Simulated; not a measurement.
# FH3S3Zr: a spread of methods and bases

Aim: run FH3S3Zr under a spread of inputs, and see what each costs and gives.

The runs use an electronic-structure code, Gaussian basis; the settings change from run to run.

## (1) The geometry

The geometry comes from an earlier relaxation with PBE0-D4 in a triple-zeta def2 set; it is a stationary point, not always the lowest conformer. Zr takes a core potential in def2 sets; no spin-orbit term is included.

SMILES `[F][Zr]([SH])([SH])[SH]`, 8 atoms, charge 0, spin multiplicity 1.

Atoms are counted from 1 here; the program's logs count them from 0.

Bond lengths: F1–Zr2 1.893 Å, Zr2–S3 2.425 Å, Zr2–S4 2.425 Å, Zr2–S5 2.425 Å, S3–H6 1.350 Å, S4–H7 1.350 Å, S5–H8 1.350 Å. Angles: F1–Zr2–S3 111.8°, F1–Zr2–S4 111.8°, F1–Zr2–S5 111.8°, S3–Zr2–S4 107.0°, S3–Zr2–S5 107.1°, S4–Zr2–S5 107.1°, Zr2–S3–H6 90.5°, Zr2–S4–H7 90.5°, Zr2–S5–H8 90.5°.

## (2) MP2/def2-mTZVPP

Set apart from the defaults: charge +1, multiplicity 2, a grid of angular degree 23, high accuracy.

File in.yaml:

```yaml
crystal:
  periodic: [false, false, false]
  atoms:
    - {symbol: F, position_ang: [-1.558568, 0.262657, 1.183412]}
    - {symbol: Zr, position_ang: [-0.064855, 0.010911, 0.048666]}
    - {symbol: S, position_ang: [2.027754, 0.220583, 1.255822]}
    - {symbol: S, position_ang: [-0.015061, 1.638526, -1.748142]}
    - {symbol: S, position_ang: [-0.076706, -2.185003, -0.979927]}
    - {symbol: H, position_ang: [1.505755, -0.452611, 2.302628]}
    - {symbol: H, position_ang: [-0.407332, 2.609151, -0.896378]}
    - {symbol: H, position_ang: [-1.410978, -2.104214, -1.166081]}
basis:
  gaussian: {orbitals: def2-mTZVPP, final_grid: {core_spheres: 8, valence_spheres: 7, degree: 23}}
total_charge: 1
magnetization: {spin_polarized: true, initial_magnetization: 1}
hamiltonian: {xc: {name: HF}}
correlation: {method: mp2}
accuracy: high
output: {forces: true}
```

Started as:

```bash
$ dft run in.yaml --threads 4 --pin off --events-out ev --progress --plain --max-ram 10444MiB
```

Log, shortened:

```text
Functional definition: HF
  name "HF"
  cite "Fock, Z. Phys. 61, 126 (1930) doi:10.1007/BF01340294"
  parent pbe
[...]
3068 factors; integrals over basis functions are off by at most 2.9e-8 eV
[...]
mean field -36470.41180079 eV, -1340.2629131460 hartree, gradient 2.5e-8 eV, S^2 0.762723; 13 other end points of the search recorded, 0 dependent functions left out
16 core orbitals not correlated: weight in the atoms' cores, before any rotation towards them, 1.000 or more for the frozen orbitals, at most 0.000 for the correlated occupied ones
reference -36470.41180079 eV, -1340.2629131460 hartree; 20, 19 occupied and 117, 118 virtual orbitals, 3068 factors
second order -24.40019550 eV of doubles, -0.00000000 eV of singles
[...]
Total energy: -36494.81199629 eV, -1341.1596037915 hartree
Atom 0 at    -1.558568     0.262657     1.183412 Å, force     0.110837     0.108068     0.083338 eV/Å
Atom 1 at    -0.064855     0.010911     0.048666 Å, force    -3.060573    -0.396978    -2.139878 eV/Å
Atom 2 at     2.027754     0.220583     1.255822 Å, force     2.656374     0.182049     1.472532 eV/Å
Atom 3 at    -0.015061     1.638526    -1.748142 Å, force     0.192216    -0.091271     0.245455 eV/Å
Atom 4 at    -0.076706    -2.185003    -0.979927 Å, force     0.152593     0.287526    -0.094011 eV/Å
Atom 5 at     1.505755    -0.452611     2.302628 Å, force     0.107002     0.003824     0.304269 eV/Å
Atom 6 at    -0.407332     2.609151    -0.896378 Å, force    -0.095199     0.056198    -0.037261 eV/Å
Atom 7 at    -1.410978    -2.104214    -1.166081 Å, force    -0.063249    -0.149417     0.165557 eV/Å
Dipole moment:     0.692608     0.102486     0.751870 e Å
```

It took 48 s on 4 threads of Arm Neoverse V2, shared host; peak memory 1.1 GiB.

Largest force 3.755 eV/Å, ⟨S²⟩ 0.763.

## (3) BHLYP/ANO-RCC-VTZP

in.yaml, as its differences from that of step 2:

```diff
@@ -12,8 +12,4 @@
 basis:
-  gaussian: {orbitals: def2-mTZVPP, final_grid: {core_spheres: 8, valence_spheres: 7, degree: 23}}
-total_charge: 1
-magnetization: {spin_polarized: true, initial_magnetization: 1}
-hamiltonian: {xc: {name: HF}}
-correlation: {method: mp2}
-accuracy: high
+  gaussian: {orbitals: ANO-RCC-VTZP}
+hamiltonian: {xc: {name: BHLYP}}
 output: {forces: true}
```

Same command.

Log, shortened:

```text
Functional definition: BHLYP
  name "BHLYP"
  cite "Becke, J. Chem. Phys. 98, 1372 (1993) doi:10.1063/1.464304"
  cite "Becke, Phys. Rev. A 38, 3098 (1988) doi:10.1103/PhysRevA.38.3098"
  cite "Lee, Yang & Parr, Phys. Rev. B 37, 785 (1988) doi:10.1103/PhysRevB.37.785"
[...]
1601 factors; integrals over basis functions are off by at most 1.3e-3 eV
[...]
mean field -133286.93915413 eV, -4898.2046687821 hartree, gradient 1.7e-5 eV, S^2 0.000000; 0 other end points of the search recorded, 0 dependent functions left out
[...]
reference -133286.93937887 eV, -4898.2046770412 hartree; 50, 50 occupied and 192, 192 virtual orbitals, 1601 factors
Total energy: -133286.93937887 eV, -4898.2046770412 hartree
Relativity: scalar
Atom 0 at    -1.558568     0.262657     1.183412 Å, force     0.128098    -0.021537    -0.097175 eV/Å
Atom 1 at    -0.064855     0.010911     0.048666 Å, force    -0.193251     0.032644     0.146900 eV/Å
Atom 2 at     2.027754     0.220583     1.255822 Å, force    -0.001256    -0.113676     0.290437 eV/Å
Atom 3 at    -0.015061     1.638526    -1.748142 Å, force    -0.096146     0.286503     0.076501 eV/Å
Atom 4 at    -0.076706    -2.185003    -0.979927 Å, force    -0.281179    -0.109269    -0.078369 eV/Å
Atom 5 at     1.505755    -0.452611     2.302628 Å, force     0.125468     0.122959    -0.174948 eV/Å
Atom 6 at    -0.407332     2.609151    -0.896378 Å, force     0.074977    -0.153437    -0.179885 eV/Å
Atom 7 at    -1.410978    -2.104214    -1.166081 Å, force     0.243289    -0.044188     0.016540 eV/Å
Dipole moment:    -0.181465     0.030299     0.138114 e Å
```

Wall time 26 s (4 threads of Arm Neoverse V2, shared host); peak memory 1 GiB.

Largest force 0.312 eV/Å, dipole 1.10 D.

## (4) B97/ANO-RCC-VTZP

Set apart from the defaults: atoms shaken by 0.08 Å.

File in.yaml:

```yaml
crystal:
  periodic: [false, false, false]
  atoms:
    - {symbol: F, position_ang: [-1.608085, 0.354204, 1.098060]}
    - {symbol: Zr, position_ang: [0.076636, 0.025722, 0.013308]}
    - {symbol: S, position_ang: [2.131546, 0.170913, 1.320959]}
    - {symbol: S, position_ang: [-0.060625, 1.576186, -1.832846]}
    - {symbol: S, position_ang: [-0.239022, -2.082487, -0.916782]}
    - {symbol: H, position_ang: [1.476751, -0.457744, 2.289082]}
    - {symbol: H, position_ang: [-0.459632, 2.498498, -0.870119]}
    - {symbol: H, position_ang: [-1.447952, -2.057801, -1.101355]}
basis:
  gaussian: {orbitals: ANO-RCC-VTZP}
hamiltonian: {xc: {name: B97}}
```

Launched as before.

Log, shortened:

```text
Functional definition: B97
  name "B97"
  cite "Becke, J. Chem. Phys. 107, 8554 (1997) doi:10.1063/1.475007"
[...]
      + integral(e_c_pw_opposite_spin*poly(b97_u_opposite, cos0, cos1, cos2))
2114 factors; their error is unknown
[...]
mean field -133279.43219257 eV, -4897.9287930330 hartree, gradient 6.3e-5 eV, S^2 0.000000; 0 other end points of the search recorded, 0 dependent functions left out
reference -133279.43223859 eV, -4897.9287947244 hartree; 50, 50 occupied and 192, 192 virtual orbitals, 2114 factors
Total energy: -133279.43223859 eV, -4897.9287947244 hartree
Relativity: scalar
```

It took 21 s on 4 threads of Arm Neoverse V2, shared host; peak memory 1.1 GiB.

## (5) BHLYP/def2-mTZVP

Set apart from the defaults: charge +1, multiplicity 2, atoms shaken by 0.15 Å, a grid of angular degree 47.

File in.yaml:

```yaml
crystal:
  periodic: [false, false, false]
  atoms:
    - {symbol: F, position_ang: [-1.683841, 0.310926, 1.283491]}
    - {symbol: Zr, position_ang: [-0.109261, 0.080891, 0.427409]}
    - {symbol: S, position_ang: [2.046044, -0.055575, 1.287065]}
    - {symbol: S, position_ang: [-0.064676, 1.514405, -1.684186]}
    - {symbol: S, position_ang: [-0.064058, -2.132149, -0.690302]}
    - {symbol: H, position_ang: [1.401761, -0.365106, 2.270373]}
    - {symbol: H, position_ang: [-0.444042, 2.539477, -1.164741]}
    - {symbol: H, position_ang: [-1.589431, -1.947187, -1.390859]}
basis:
  gaussian: {orbitals: def2-mTZVP, final_grid: {core_spheres: 20, valence_spheres: 16, degree: 47}}
total_charge: 1
magnetization: {spin_polarized: true, initial_magnetization: 1}
hamiltonian: {xc: {name: BHLYP}}
output: {forces: true}
```

The command is unchanged.

Log, shortened:

```text
Functional definition: BHLYP
  name "BHLYP"
  cite "Becke, J. Chem. Phys. 98, 1372 (1993) doi:10.1063/1.464304"
  cite "Becke, Phys. Rev. A 38, 3098 (1988) doi:10.1103/PhysRevA.38.3098"
  cite "Lee, Yang & Parr, Phys. Rev. B 37, 785 (1988) doi:10.1103/PhysRevB.37.785"
[...]
1222 factors; integrals over basis functions are off by at most 5.7e-4 eV
[...]
mean field -36544.32299715 eV, -1342.9790995135 hartree, gradient 8.1e-6 eV, S^2 0.781179; 6 other end points of the search recorded, 0 dependent functions left out
[...]
reference -36544.32320604 eV, -1342.9791071899 hartree; 36, 35 occupied and 91, 92 virtual orbitals, 1222 factors
Total energy: -36544.32320604 eV, -1342.9791071899 hartree
Atom 0 at    -1.683841     0.310926     1.283491 Å, force    -1.961626     0.435143     1.571441 eV/Å
Atom 1 at    -0.109261     0.080891     0.427409 Å, force     0.982658    -1.750206    -2.570217 eV/Å
Atom 2 at     2.046044    -0.055575     1.287065 Å, force     3.358510     1.270496    -3.276719 eV/Å
Atom 3 at    -0.064676     1.514405    -1.684186 Å, force     2.038049    -3.966622    -2.688226 eV/Å
Atom 4 at    -0.064058    -2.132149    -0.690302 Å, force    -3.685165     1.207438    -1.583875 eV/Å
Atom 5 at     1.401761    -0.365106     2.270373 Å, force    -2.207338    -1.250350     4.613424 eV/Å
Atom 6 at    -0.444042     2.539477    -1.164741 Å, force    -1.980153     4.570998     2.100669 eV/Å
Atom 7 at    -1.589431    -1.947187    -1.390859 Å, force     3.455065    -0.516898     1.833502 eV/Å
Dipole moment:    -0.218958     0.680108    -0.328533 e Å
```

It took 21 s on 4 threads of Arm Neoverse V2, shared host; peak memory 0.6 GiB.

Largest force 5.406 eV/Å, ⟨S²⟩ 0.781.

## (6) BCCD(T)/STO-3G

File in.yaml:

```yaml
crystal:
  periodic: [false, false, false]
  atoms:
    - {symbol: F, position_ang: [-1.558568, 0.262657, 1.183412]}
    - {symbol: Zr, position_ang: [-0.064855, 0.010911, 0.048666]}
    - {symbol: S, position_ang: [2.027754, 0.220583, 1.255822]}
    - {symbol: S, position_ang: [-0.015061, 1.638526, -1.748142]}
    - {symbol: S, position_ang: [-0.076706, -2.185003, -0.979927]}
    - {symbol: H, position_ang: [1.505755, -0.452611, 2.302628]}
    - {symbol: H, position_ang: [-0.407332, 2.609151, -0.896378]}
    - {symbol: H, position_ang: [-1.410978, -2.104214, -1.166081]}
basis:
  gaussian: {orbitals: STO-3G}
hamiltonian: {xc: {name: HF}}
correlation: {method: bccd_t}
```

Launched as before.

Log, shortened:

```text
Functional definition: HF
  name "HF"
  cite "Fock, Z. Phys. 61, 126 (1930) doi:10.1007/BF01340294"
  parent pbe
[...]
738 factors; integrals over basis functions are off by at most 4.3e-5 eV
[...]
mean field -130148.17432882 eV, -4782.8571889831 hartree, gradient 9.5e-7 eV, S^2 0.000000; 0 other end points of the search recorded, 0 dependent functions left out
30 core orbitals not correlated: weight in the atoms' cores, before any rotation towards them, 1.000 or more for the frozen orbitals, at most 0.000 for the correlated occupied ones
reference -130148.17432882 eV, -4782.8571889831 hartree; 20, 20 occupied and 12, 12 virtual orbitals, 738 factors
second order -5.88564569 eV of doubles, -0.00000000 eV of singles
cycle   1  -5.76092951 eV  change    1.2e-1 eV  update   1.8e-1
[...]
cycle  11  -6.51137884 eV  change    1.5e-5 eV  update   8.2e-6
perturbative correction -0.65823915 eV, -0.0241898428 hartree
Total energy: -130155.34394681 eV, -4783.1206675845 hartree
```

Wall time 0.8 s (4 threads of Arm Neoverse V2, shared host).

## (7) B2GP-PLYP/def2-TZVPD

This run has atoms shaken by 0.15 Å, a point charge of 0.50 e beside it.

File in.yaml:

```yaml
crystal:
  periodic: [false, false, false]
  atoms:
    - {symbol: F, position_ang: [-1.648719, 0.335261, 1.276855]}
    - {symbol: Zr, position_ang: [0.042895, -0.242615, 0.000884]}
    - {symbol: S, position_ang: [1.943353, 0.171795, 1.181993]}
    - {symbol: S, position_ang: [0.158470, 1.809543, -1.733054]}
    - {symbol: S, position_ang: [-0.276434, -2.169751, -0.901274]}
    - {symbol: H, position_ang: [1.244968, -0.278680, 2.054039]}
    - {symbol: H, position_ang: [-0.260124, 2.629125, -0.949632]}
    - {symbol: H, position_ang: [-1.247654, -2.345131, -1.282931]}
basis:
  gaussian: {orbitals: def2-TZVPD, point_charges: [{charge: 0.50, position_ang: [5.235, -0.010, -0.282]}]}
hamiltonian: {xc: {name: B2GP-PLYP}}
```

Launched as before.

Log, shortened:

```text
Functional definition: B2GP-PLYP
  name "B2GP-PLYP"
  cite "Karton, Tarnopolsky, Lamère, Schatz & Martin, J. Phys. Chem. A 112, 12868 (2008) doi:10.1021/jp801805p"
  cite "Becke, Phys. Rev. A 38, 3098 (1988) doi:10.1103/PhysRevA.38.3098"
  cite "Lee, Yang & Parr, Phys. Rev. B 37, 785 (1988) doi:10.1103/PhysRevB.37.785"
[...]
1683 factors; integrals over basis functions are off by at most 8.5e-4 eV
[...]
mean field -36524.85188081 eV, -1342.2635491858 hartree, gradient 4.1e-6 eV, S^2 0.000000; 0 other end points of the search recorded, 0 dependent functions left out
16 core orbitals not correlated: weight in the atoms' cores, before any rotation towards them, 1.000 or more for the frozen orbitals, at most 0.000 for the correlated occupied ones
reference -36524.85204566 eV, -1342.2635552442 hartree; 20, 20 occupied and 209, 209 virtual orbitals, 1683 factors
second order -34.70503006 eV of doubles, -0.00000000 eV of singles
Total energy: -36537.34585649 eV, -1342.7226943234 hartree
```

Wall time 9 s (4 threads of Arm Neoverse V2, shared host); peak memory 0.77 GiB.

## (8) B97/def2-SVP

Options: atoms shaken by 0.03 Å, relativity set to scalar, high accuracy.

File in.yaml:

```yaml
crystal:
  periodic: [false, false, false]
  atoms:
    - {symbol: F, position_ang: [-1.559854, 0.271430, 1.152497]}
    - {symbol: Zr, position_ang: [-0.028310, -0.010034, 0.037493]}
    - {symbol: S, position_ang: [1.979608, 0.241326, 1.284198]}
    - {symbol: S, position_ang: [0.025452, 1.630429, -1.737405]}
    - {symbol: S, position_ang: [-0.117472, -2.215720, -0.964992]}
    - {symbol: H, position_ang: [1.506210, -0.479205, 2.301032]}
    - {symbol: H, position_ang: [-0.377729, 2.579483, -0.871194]}
    - {symbol: H, position_ang: [-1.433172, -2.124328, -1.185428]}
basis:
  gaussian: {orbitals: def2-SVP}
hamiltonian: {xc: {name: B97}, pseudopotentials: {relativity: scalar}}
accuracy: high
```

Launched as before.

Log, shortened:

```text
Functional definition: B97
  name "B97"
  cite "Becke, J. Chem. Phys. 107, 8554 (1997) doi:10.1063/1.475007"
[...]
      + integral(e_c_pw_opposite_spin*poly(b97_u_opposite, cos0, cos1, cos2))
2440 factors; integrals over basis functions are off by at most 2.2e-8 eV
[...]
mean field -36621.90920095 eV, -1345.8303399133 hartree, gradient 3.8e-8 eV, S^2 0.000000; 0 other end points of the search recorded, 0 dependent functions left out
reference -36621.90920505 eV, -1345.8303400640 hartree; 36, 36 occupied and 78, 78 virtual orbitals, 2440 factors
Total energy: -36621.90920505 eV, -1345.8303400640 hartree
Relativity: scalar
```

Wall time 18 s (4 threads of Arm Neoverse V2, shared host); peak memory 0.91 GiB.

## (9) PBE/def2-mTZVP

File in.yaml:

```yaml
crystal:
  periodic: [false, false, false]
  atoms:
    - {symbol: F, position_ang: [-1.558568, 0.262657, 1.183412]}
    - {symbol: Zr, position_ang: [-0.064855, 0.010911, 0.048666]}
    - {symbol: S, position_ang: [2.027754, 0.220583, 1.255822]}
    - {symbol: S, position_ang: [-0.015061, 1.638526, -1.748142]}
    - {symbol: S, position_ang: [-0.076706, -2.185003, -0.979927]}
    - {symbol: H, position_ang: [1.505755, -0.452611, 2.302628]}
    - {symbol: H, position_ang: [-0.407332, 2.609151, -0.896378]}
    - {symbol: H, position_ang: [-1.410978, -2.104214, -1.166081]}
basis:
  gaussian: {orbitals: def2-mTZVP}
hamiltonian: {xc: {name: PBE}}
output: {forces: true}
```

Same command.

Log, shortened:

```text
Functional definition: PBE
  name "PBE"
  cite "Perdew, Burke & Ernzerhof, Phys. Rev. Lett. 77, 3865 (1996) doi:10.1103/PhysRevLett.77.3865"
  parent pbe
[...]
1274 factors; their error is unknown
[...]
mean field -36543.87898504 eV, -1342.9627823696 hartree, gradient 4.4e-5 eV, S^2 0.000000; 0 other end points of the search recorded, 0 dependent functions left out
[...]
reference -36543.87904631 eV, -1342.9627846209 hartree; 36, 36 occupied and 91, 91 virtual orbitals, 1274 factors
Total energy: -36543.87904631 eV, -1342.9627846209 hartree
Atom 0 at    -1.558568     0.262657     1.183412 Å, force    -0.598091     0.100885     0.454592 eV/Å
Atom 1 at    -0.064855     0.010911     0.048666 Å, force     0.378964    -0.063876    -0.288169 eV/Å
Atom 2 at     2.027754     0.220583     1.255822 Å, force     0.424897     0.269939    -0.240861 eV/Å
Atom 3 at    -0.015061     1.638526    -1.748142 Å, force     0.144554    -0.167642    -0.512272 eV/Å
Atom 4 at    -0.076706    -2.185003    -0.979927 Å, force     0.481081    -0.279106    -0.046045 eV/Å
Atom 5 at     1.505755    -0.452611     2.302628 Å, force    -0.157363    -0.255547     0.435386 eV/Å
Atom 6 at    -0.407332     2.609151    -0.896378 Å, force    -0.153882     0.413608     0.291078 eV/Å
Atom 7 at    -1.410978    -2.104214    -1.166081 Å, force    -0.520160    -0.018262    -0.093710 eV/Å
Dipole moment:    -0.262745     0.043954     0.199901 e Å
```

Run time: 1.6 s. Hardware: 4 threads of Arm Neoverse V2, shared host.

Largest force 0.758 eV/Å, dipole 1.60 D.

## (10) wB97X-V/def2-TZVPP

Set apart from the defaults: atoms shaken by 0.03 Å, finite nuclei, relativity set to none.

File in.yaml:

```yaml
crystal:
  periodic: [false, false, false]
  atoms:
    - {symbol: F, position_ang: [-1.582808, 0.233858, 1.193686]}
    - {symbol: Zr, position_ang: [-0.036019, -0.022946, 0.047397]}
    - {symbol: S, position_ang: [1.996108, 0.200446, 1.283154]}
    - {symbol: S, position_ang: [-0.020790, 1.593174, -1.735644]}
    - {symbol: S, position_ang: [-0.032967, -2.201835, -0.978765]}
    - {symbol: H, position_ang: [1.549147, -0.454742, 2.325278]}
    - {symbol: H, position_ang: [-0.353636, 2.640947, -0.900229]}
    - {symbol: H, position_ang: [-1.400783, -2.096265, -1.134749]}
basis:
  gaussian: {orbitals: def2-TZVPP, nuclear_model: gaussian}
hamiltonian: {xc: {name: wB97X-V}, pseudopotentials: {relativity: none}}
output: {forces: true}
```

Launched as before.

Log, shortened:

```text
Functional definition: wB97X-V
  name "wB97X-V"
  cite "Mardirossian & Head-Gordon, Phys. Chem. Chem. Phys. 16, 9904 (2014) doi:10.1039/C3CP54374A"
  cite "Becke, J. Chem. Phys. 107, 8554 (1997) doi:10.1063/1.475007"
  cite "Vydrov & Van Voorhis, J. Chem. Phys. 133, 244103 (2010) doi:10.1063/1.3521275"
[...]
      + integral(e_c_pw_opposite_spin*poly(b97_u_opposite, cos0, cos1)) + vv10(b, c)
1549 factors; their error is unknown
312 factors; integrals over basis functions are off by at most 1.3e-5 eV
[...]
mean field -36554.34496476 eV, -1343.3474000301 hartree, gradient 8.2e-5 eV, S^2 0.000000; 0 other end points of the search recorded, 0 dependent functions left out
[...]
reference -36554.34496175 eV, -1343.3473999193 hartree; 36, 36 occupied and 219, 219 virtual orbitals, 1549 factors
Total energy: -36554.34496175 eV, -1343.3473999193 hartree
Atom 0 at    -1.582808     0.233858     1.193686 Å, force     0.894782    -0.183717    -0.654098 eV/Å
Atom 1 at    -0.036019    -0.022946     0.047397 Å, force    -1.454516     0.158244     0.778308 eV/Å
Atom 2 at     1.996108     0.200446     1.283154 Å, force     0.927161     0.613831    -0.548215 eV/Å
Atom 3 at    -0.020790     1.593174    -1.735644 Å, force    -0.144724     0.859244     0.208950 eV/Å
Atom 4 at    -0.032967    -2.201835    -0.978765 Å, force    -0.811434    -0.152197    -0.182968 eV/Å
Atom 5 at     1.549147    -0.454742     2.325278 Å, force    -0.410480    -0.523474     0.786037 eV/Å
Atom 6 at    -0.353636     2.640947    -0.900229 Å, force     0.202053    -0.701079    -0.460860 eV/Å
Atom 7 at    -1.400783    -2.096265    -1.134749 Å, force     0.797158    -0.070851     0.072847 eV/Å
Dipole moment:    -0.147792     0.028251     0.156099 e Å
```

Wall time 14 s (4 threads of Arm Neoverse V2, shared host); peak memory 1.1 GiB.

Largest force 1.657 eV/Å, dipole 1.04 D.

## (11) The runs in one table

```tsv
level	charge	multiplicity	geometry	functions	energy (eV)	time
MP2/def2-mTZVPP	1	2	relaxed	153	-36494.812	48 s
BHLYP/ANO-RCC-VTZP	0	1	relaxed	242	-133286.939	26 s
B97/ANO-RCC-VTZP	0	1	shaken	242	-133279.432	21 s
BHLYP/def2-mTZVP	1	2	shaken	127	-36544.323	21 s
BCCD(T)/STO-3G	0	1	relaxed	62	-130155.344	0.8 s
B2GP-PLYP/def2-TZVPD	0	1	shaken, point charge	245	-36537.346	9 s
B97/def2-SVP	0	1	shaken	114	-36621.909	18 s
PBE/def2-mTZVP	0	1	relaxed	127	-36543.879	1.6 s
wB97X-V/def2-TZVPP	0	1	shaken	255	-36554.345	14 s
```

## (12) Results

| quantity | value |
| --- | --- |
| runs | 9 |
| quickest | BCCD(T)/STO-3G, 0.8 s |
| slowest | MP2/def2-mTZVPP, 48 s |
| spread of total energies, same state and geometry | 96743.1 eV |
| dipole, same state and geometry | 1.10 to 1.60 D |

What this shows: MP2/def2-mTZVPP took 60 times as long as BCCD(T)/STO-3G. The jobs differ in tasks and options as well as level. Total energies at one charge and spin differ by 96743 eV between levels, so only differences within one level mean anything. Some of these runs are scalar-relativistic and others not, which shifts the totals of all-electron atoms past neon by several eV an atom and more; core potentials, where a basis has them, take the core out of the total altogether. At the PBE0-D4/def2-TZVP geometry and in the same state, the sound runs without point charges leave forces up to 0.76 eV/Å (PBE/def2-mTZVP), against 1.7 eV/Å where the atoms were moved.
